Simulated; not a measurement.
# CuI: stress in a strained cell, part 2 of 2

CuI is deformed so: equal xx and yy strain of -3 %. What stress and forces result, by LAPW, PAW and all-electron datasets made for the crystal?

DFT PBE; a Materials Project cell. «Crystal datasets» are all-electron PAW datasets made for this crystal.

## (5) All-electron PAW on datasets made for the crystal

Contents of input.yaml:

```yaml
crystal:
  lattice:
    - [3.6211725623, -3.5997537789, 0.0]
    - [3.6211725623, 3.5997537789, 0.0]
    - [0.0, 0.0, 4.30699767]
  atoms:
    - { symbol: Cu, position: [0.42043883, 0.57956117, 0.75] }
    - { symbol: Cu, position: [0.57956117, 0.42043883, 0.25] }
    - { symbol: I, position: [0.77004268, 0.22995732, 0.75] }
    - { symbol: I, position: [0.22995732, 0.77004268, 0.25] }
kpoints:
  mp_grid: { grid: [5, 5, 6] }
scf:
  occupations: { method: fermi_dirac, width: 0.02 }
hamiltonian:
  xc: pbe
  pseudopotentials: { kind: all_electron, datasets: crystal }
output:
  forces: true
  stress: true
  eigenvalues: true
  efg: { contact_densities: true }
```

Run with:

```
$ dft run input.yaml --threads 1 --pin off --max-ram 4096MiB --backend cpu --events-out ev --progress --plain --runs-dir out
```

Log:

```text
hamiltonian.pseudopotentials.datasets: crystal makes datasets for this crystal and solves the spheres of its atoms anew in each pass: cutoff 280.0 eV, the density's 1120.0 eV; for an error of 0.50 meV an atom under PBE, 2.0 meV for the cell; an energy difference from a run of another recipe may be off by several times the error for the cell, under r2SCAN by more, where some 0.1 meV an atom stays at smaller errors; Cu in spheres of 1.217 Å, 11 of its electrons in bands, 8 on its site; I in spheres of 1.296 Å, 7 of its electrons in bands, 10 on its site; only band paths and densities of states list, in semicore columns, the levels of the semicore shells that are solved separately: 3s of Cu, 3p of Cu, 4d of I
I: output.efg is read without spin–orbit coupling, which moves field gradients at and beside such atoms by some per cent and up to a factor of two; PAW files take it under magnetization.noncollinear and magnetization.spin_orbit
Engine: dft
Pseudopotentials: kind: all_electron
Pseudopotential: Cu, paw, valence charge 19, recommended cutoff 280 eV (normal), Koelling and Harmon's equation, gaussian nucleus
Pseudopotential: I, paw, valence charge 17, recommended cutoff 280 eV (normal), Koelling and Harmon's equation, gaussian nucleus
Functional definition: PBE
  parameter kappa = 0.804
  parameter beta = 0.06672455060314922
  exchange = pbe_x(kappa = kappa, mu = beta*pi^2/3)
  correlation = pbe_c(beta = beta)
Crystal: 4 atoms, lattice volume = 112.286 Å³
Basis set: ecut = 280 eV, 1187 PW (Γ), exchange–correlation on 60×60×48 points (8 copies of the dense FFT grid, shifted against one another)
Bands: 22, of which v1, the nominal top of the filled ones, is band 18 counted from 1 (17 counted from 0)
Symmetry: 8 space group operations
Space group: Cmcm (ITA 63), of the structure as read, at distance tolerance 4.8e-5 Å
k-points: 36 of 150
Non-local potential: Cu, projectors of the file, l = 0: 1, l = 1: 1, l = 2: 2
Non-local potential: I, projectors of the file, l = 0: 1, l = 1: 1
PAW form: soft (Blöchl's): semilocal exchange-correlation on the pseudo side does not see the compensation charge
PAW one-centre angular grid: Cu, 590 points (default); XC on its mesh's 1885 points in the sphere
PAW one-centre angular grid: I, 110 points (default); XC on its mesh's 1839 points in the sphere
Initial density: superposition of atomic densities (neutral atoms: chi_scale 0, normalization atom)
Initial wavefunctions: pseudopotential atomic-orbital guess
Functional: x = pbe(κ = 0.804, μ = 0.2195149727645171), c = pbe(β = 0.06672455060314922)
iter 1 solved again at ethr=1.15e-2 eV; its pass at ethr=1.00e-1 eV (dr2=4.15e0 eV) is discarded
SCF iter   1: F=—  HF=-477353.290139 eV  |F-HF|=—  |Δ(HF+E_count)|=         —  Δρ=5.68e-2  dr2=3.24e0  ethr=1.15e-2  ⟨swp⟩=3.8  Hψ=4360  notcnv=0
preconditioner: auto → Resta (q_TF=auto, 2.257 Å⁻¹)  ε∞=9.8  [insulator: Δε(μ)=0.467 eV  Ē_g=7.093 eV  σ=0.020 eV  W_gap=1.00  n_scr=18 (ndim 8)  ℏωp=21.0 eV  f_vac=0.003  D(μ)=0.00/eV (n_scr^D=0)  ε∞_Penn≈9.8]
SCF iter   2: F=—  HF=-477353.220984 eV  |F-HF|=—  |Δ(HF+E_count)|=   6.92e-2  Δρ=2.59e-2  dr2=7.01e-1  ethr=9.00e-3  ⟨swp⟩=3.5  Hψ=2298  notcnv=0
SCF iter   3: F=—  HF=-477352.667374 eV  |F-HF|=—  |Δ(HF+E_count)|=   5.54e-1  Δρ=1.41e-2  dr2=2.01e-1  ethr=1.95e-3  ⟨swp⟩=3.7  Hψ=2269  notcnv=0  defer=1
iter 4 solved again at ethr=3.61e-5 eV; its pass at ethr=5.59e-4 eV (dr2=1.30e-2 eV) is discarded
SCF iter   4: F=—  HF=-477352.628532 eV  |F-HF|=—  |Δ(HF+E_count)|=   3.88e-2  Δρ=2.97e-3  dr2=1.20e-2  ethr=3.61e-5  ⟨swp⟩=3.4  Hψ=3652  notcnv=0  defer=9
SCF iter   5: F=—  HF=-477352.628493 eV  |F-HF|=—  |Δ(HF+E_count)|=   3.89e-5  Δρ=1.71e-3  dr2=4.22e-3  ethr=3.34e-5  ⟨swp⟩=2.2  Hψ=1581  notcnv=0  defer=7
SCF iter   6: F=—  HF=-477352.629959 eV  |F-HF|=—  |Δ(HF+E_count)|=   1.47e-3  Δρ=6.00e-4  dr2=6.09e-4  ethr=1.17e-5  ⟨swp⟩=3.2  Hψ=1997  notcnv=0  defer=6
SCF iter   7: F=—  HF=-477352.629986 eV  |F-HF|=—  |Δ(HF+E_count)|=   2.80e-5  Δρ=2.17e-4  dr2=1.10e-4  ethr=1.69e-6  ⟨swp⟩=2.4  Hψ=1477  notcnv=0  defer=2
SCF iter   8: F=—  HF=-477352.630014 eV  |F-HF|=—  |Δ(HF+E_count)|=   2.72e-5  Δρ=9.96e-5  dr2=1.89e-5  ethr=3.05e-7  ⟨swp⟩=3.0  Hψ=1602  notcnv=0  defer=1
SCF iter   9: F=—  HF=-477352.630040 eV  |F-HF|=—  |Δ(HF+E_count)|=   2.67e-5  Δρ=1.00e-4  dr2=1.00e-5  ethr=5.26e-8  ⟨swp⟩=3.2  Hψ=2043  notcnv=0  defer=1
SCF iter  10: F=—  HF=-477352.630039 eV  |F-HF|=—  |Δ(HF+E_count)|=   1.83e-6  Δρ=1.28e-5  dr2=2.22e-7  ethr=2.79e-8  ⟨swp⟩=3.0  Hψ=1860  notcnv=0  defer=1
SCF iter  11: F=—  HF=-477352.630039 eV  |F-HF|=—  |Δ(HF+E_count)|=   1.47e-7  Δρ=9.90e-6  dr2=9.49e-8  ethr=6.16e-10  ⟨swp⟩=4.0  Hψ=2239  notcnv=0  defer=1
SCF iter  12: F=-477352.630039 eV  HF=-477352.630039 eV  |F-HF|=1.58e-8  |Δ(HF+E_count)|=   2.27e-9  Δρ=3.81e-6  dr2=1.49e-8  ethr=2.64e-10  ⟨swp⟩=2.9  Hψ=1513  notcnv=0  defer=1
SCF 1 converged in 12 iterations: F = -477352.630035 eV  dr2 = 1.49e-8
  Residual-converged pass: ⟨swp⟩=4.0  Hψ=2238  notcnv=0  max |occ|·‖R‖ = 6.7e-6 eV (tolerance 6.7e-6 eV)  dr2=1.24e-8  dr2_onsite=1.51e-8  max |Δocc| = 2.7e-18
SCF converged after 12 iterations
Free energy (F): -477352.630035 eV
Harris-Foulkes:  -477352.630035 eV  (|F-HF|=1.58e-8)
Internal energy: -477352.630035 eV  (E = F + TS)
E sigma→0 (E₀):  -477352.630035 eV
Past the cutoff: the bands carry plane waves up to 1.75 times it, of which those up to 1.5 times it add -0.000641 eV an atom, each by itself; the spheres take 0.000653 eV an atom off the energy for waves past 1.75 times it
By the cutoff:   a pressure is off by up to 0.009 GPa (1.2 times the spheres' own share and the shells' term, over an atom's volume, and 0.004 GPa: a bound that held against runs at twice the plane waves)
Past the cutoffs: a stress includes 0.0050 GPa for waves and charges beyond them, in addition to the slope of what the spheres take
In the spheres:  the bands' charges fall short by 6.6e-7 e at most (sound up to 1e-3), those of shells solved beside the bands by 2.7e-7 e (sound up to 5e-4)
Fermi energy:    9.871162 eV
--- Per-component energies (eV) ---
  The terms above E_closure are by the made datasets' own strengths, without shells solved beside the bands.
--- Forces (eV/Å), atoms counted from 1 ---
  atom   1  Cu     0.00000000     0.30615304     0.00000000
  atom   2  Cu     0.00000000    -0.30615304     0.00000000
  atom   3  I      0.00000000    -0.71271170     0.00000000
  atom   4  I      0.00000000     0.71271170     0.00000000
  max |Σ_I F_I| component: 0.00e0 eV/Å
--- Stress (GPa, compression-positive) ---
        1.366717       0.000000       0.000000
        0.000000       5.573925       0.000000
        0.000000       0.000000       3.763263
  P = ⅓ Tr σ = 3.5680 GPa (35.680 kbar)
  It holds what live shells' own plane waves past their cutoff add
--- PAW observables at the nuclei: V_zz in 10²¹ V/m², potentials from the cell's mean, atoms counted from 1 ---
  atom   1  Cu V_zz =    +4.919995   η = 0.3827   by run symmetry: allowed
            electrostatic potential = -3754.724724 V   contact ρ = 147622.064402 e/Å³
  atom   2  Cu V_zz =    +4.919995   η = 0.3827   by run symmetry: allowed
            electrostatic potential = -3754.724724 V   contact ρ = 147622.064402 e/Å³
  atom   3  I  V_zz =   -39.443749   η = 0.3932   by run symmetry: allowed
            electrostatic potential = -8887.773290 V   contact ρ = 1603737.414464 e/Å³
  atom   4  I  V_zz =   -39.443749   η = 0.3932   by run symmetry: allowed
            electrostatic potential = -8887.773290 V   contact ρ = 1603737.414464 e/Å³
--- Band table (eV; the first three rows and the last of 36) ---
  k-point 0: bands = ["-4.8451", "-3.9553", "3.5187", "4.8602", "5.0375", "5.0808", "5.1861", "6.4269", "6.4851", "6.7421", "6.8904", "6.9256", "7.3030", "7.3579", "7.3967", "7.7150", "8.3912", "9.2992", "10.4427", "10.8599"]
  k-point 1: bands = ["-4.7450", "-3.9611", "3.6309", "4.8019", "4.8051", "4.9348", "5.1516", "6.2478", "6.5188", "6.5438", "6.8860", "6.9303", "7.1775", "7.3151", "7.6901", "7.7178", "8.2351", "8.5715", "11.0814", "11.2010"]
  k-point 2: bands = ["-4.4902", "-4.0207", "3.7175", "4.0592", "4.6465", "5.0173", "5.3532", "6.0751", "6.3010", "6.6657", "6.8617", "7.0374", "7.2192", "7.2469", "7.6267", "7.6501", "7.7755", "7.7829", "11.7877", "12.2973"]
  k-point 35: bands = ["-4.1354", "-4.1354", "3.4906", "3.4906", "4.8910", "4.8910", "5.4363", "5.4363", "6.3775", "6.3775", "6.9863", "6.9863", "7.1194", "7.1194", "7.3811", "7.3811", "7.5405", "7.5405", "12.9205", "12.9205"]
```

It took 16 s on 1 thread of Arm Neoverse V2, shared host; peak memory 0.71 GiB.

Read from it: pressure 3.57 GPa; gap on the k mesh 1.14 eV; largest force 0.713 eV/Å; Vzz Cu1 4.92 (η = 0.38), I3 -39.4 (η = 0.39) (10²¹ V/m²).

## (6) Stress and forces compared

Stress (GPa, compression positive):

```
          method    xx    yy    zz    yz    xz    xy
            LAPW  1.37  5.57  3.76  0.00  0.00  0.00
             PAW  1.37  5.56  3.76  0.00  0.00  0.00
crystal datasets  1.37  5.57  3.76  0.00  0.00  0.00
```

Forces (eV/Å):

```
atom  LAPW x  LAPW y  LAPW z  PAW x   PAW y  PAW z  crystal datasets x  crystal datasets y  crystal datasets z
 Cu1   0.000   0.306   0.000  0.000   0.307  0.000               0.000               0.306               0.000
 Cu2   0.000  -0.306   0.000  0.000  -0.307  0.000               0.000              -0.306               0.000
  I3   0.000  -0.712   0.000  0.000  -0.710  0.000               0.000              -0.713               0.000
  I4   0.000   0.712   0.000  0.000   0.710  0.000               0.000               0.713               0.000
```

| method | pressure (GPa) | gap on the k mesh (eV) | largest force (eV/Å) | Vzz Cu1 (10²¹ V/m²) | Vzz I3 (10²¹ V/m²) | SCF cycles, all passes |
| --- | --- | --- | --- | --- | --- | --- |
| LAPW | 3.57 | 1.14 | 0.712 | – | – | 11 |
| PAW | 3.56 | 1.15 | 0.710 | 4.97 | -39.49 | 8 |
| crystal datasets | 3.57 | 1.14 | 0.713 | 4.92 | -39.44 | 12 |

## (7) Summary of results

The summary covers parts 1 to 2.

| quantity | value |
| --- | --- |
| pressure | LAPW 3.57, PAW 3.56, crystal datasets 3.57 GPa |
| largest shear or deviatoric stress (LAPW) | 2.20 GPa |

**Reading.** The largest part of the stress beyond the pressure is 2.20 GPa in size, in the xx component; the atoms are carried along and not relaxed. No run of the undeformed cell stands beside it, so the pressure holds what the given cell had before the change. PAW: stress within 0.01 GPa of LAPW, forces within 2 meV/Å. Crystal datasets: stress within 0.01 GPa of LAPW, forces within 1 meV/Å. Spin-orbit coupling is left out, though the cell holds I; in elements this heavy it can shift bands and gaps by tenths of an eV.

These are semilocal Kohn-Sham gaps, which aren't the measured quantity. Such gaps usually fall short of the measured ones; spin-orbit coupling, left out here, narrows gaps with I, so the two errors partly cancel.
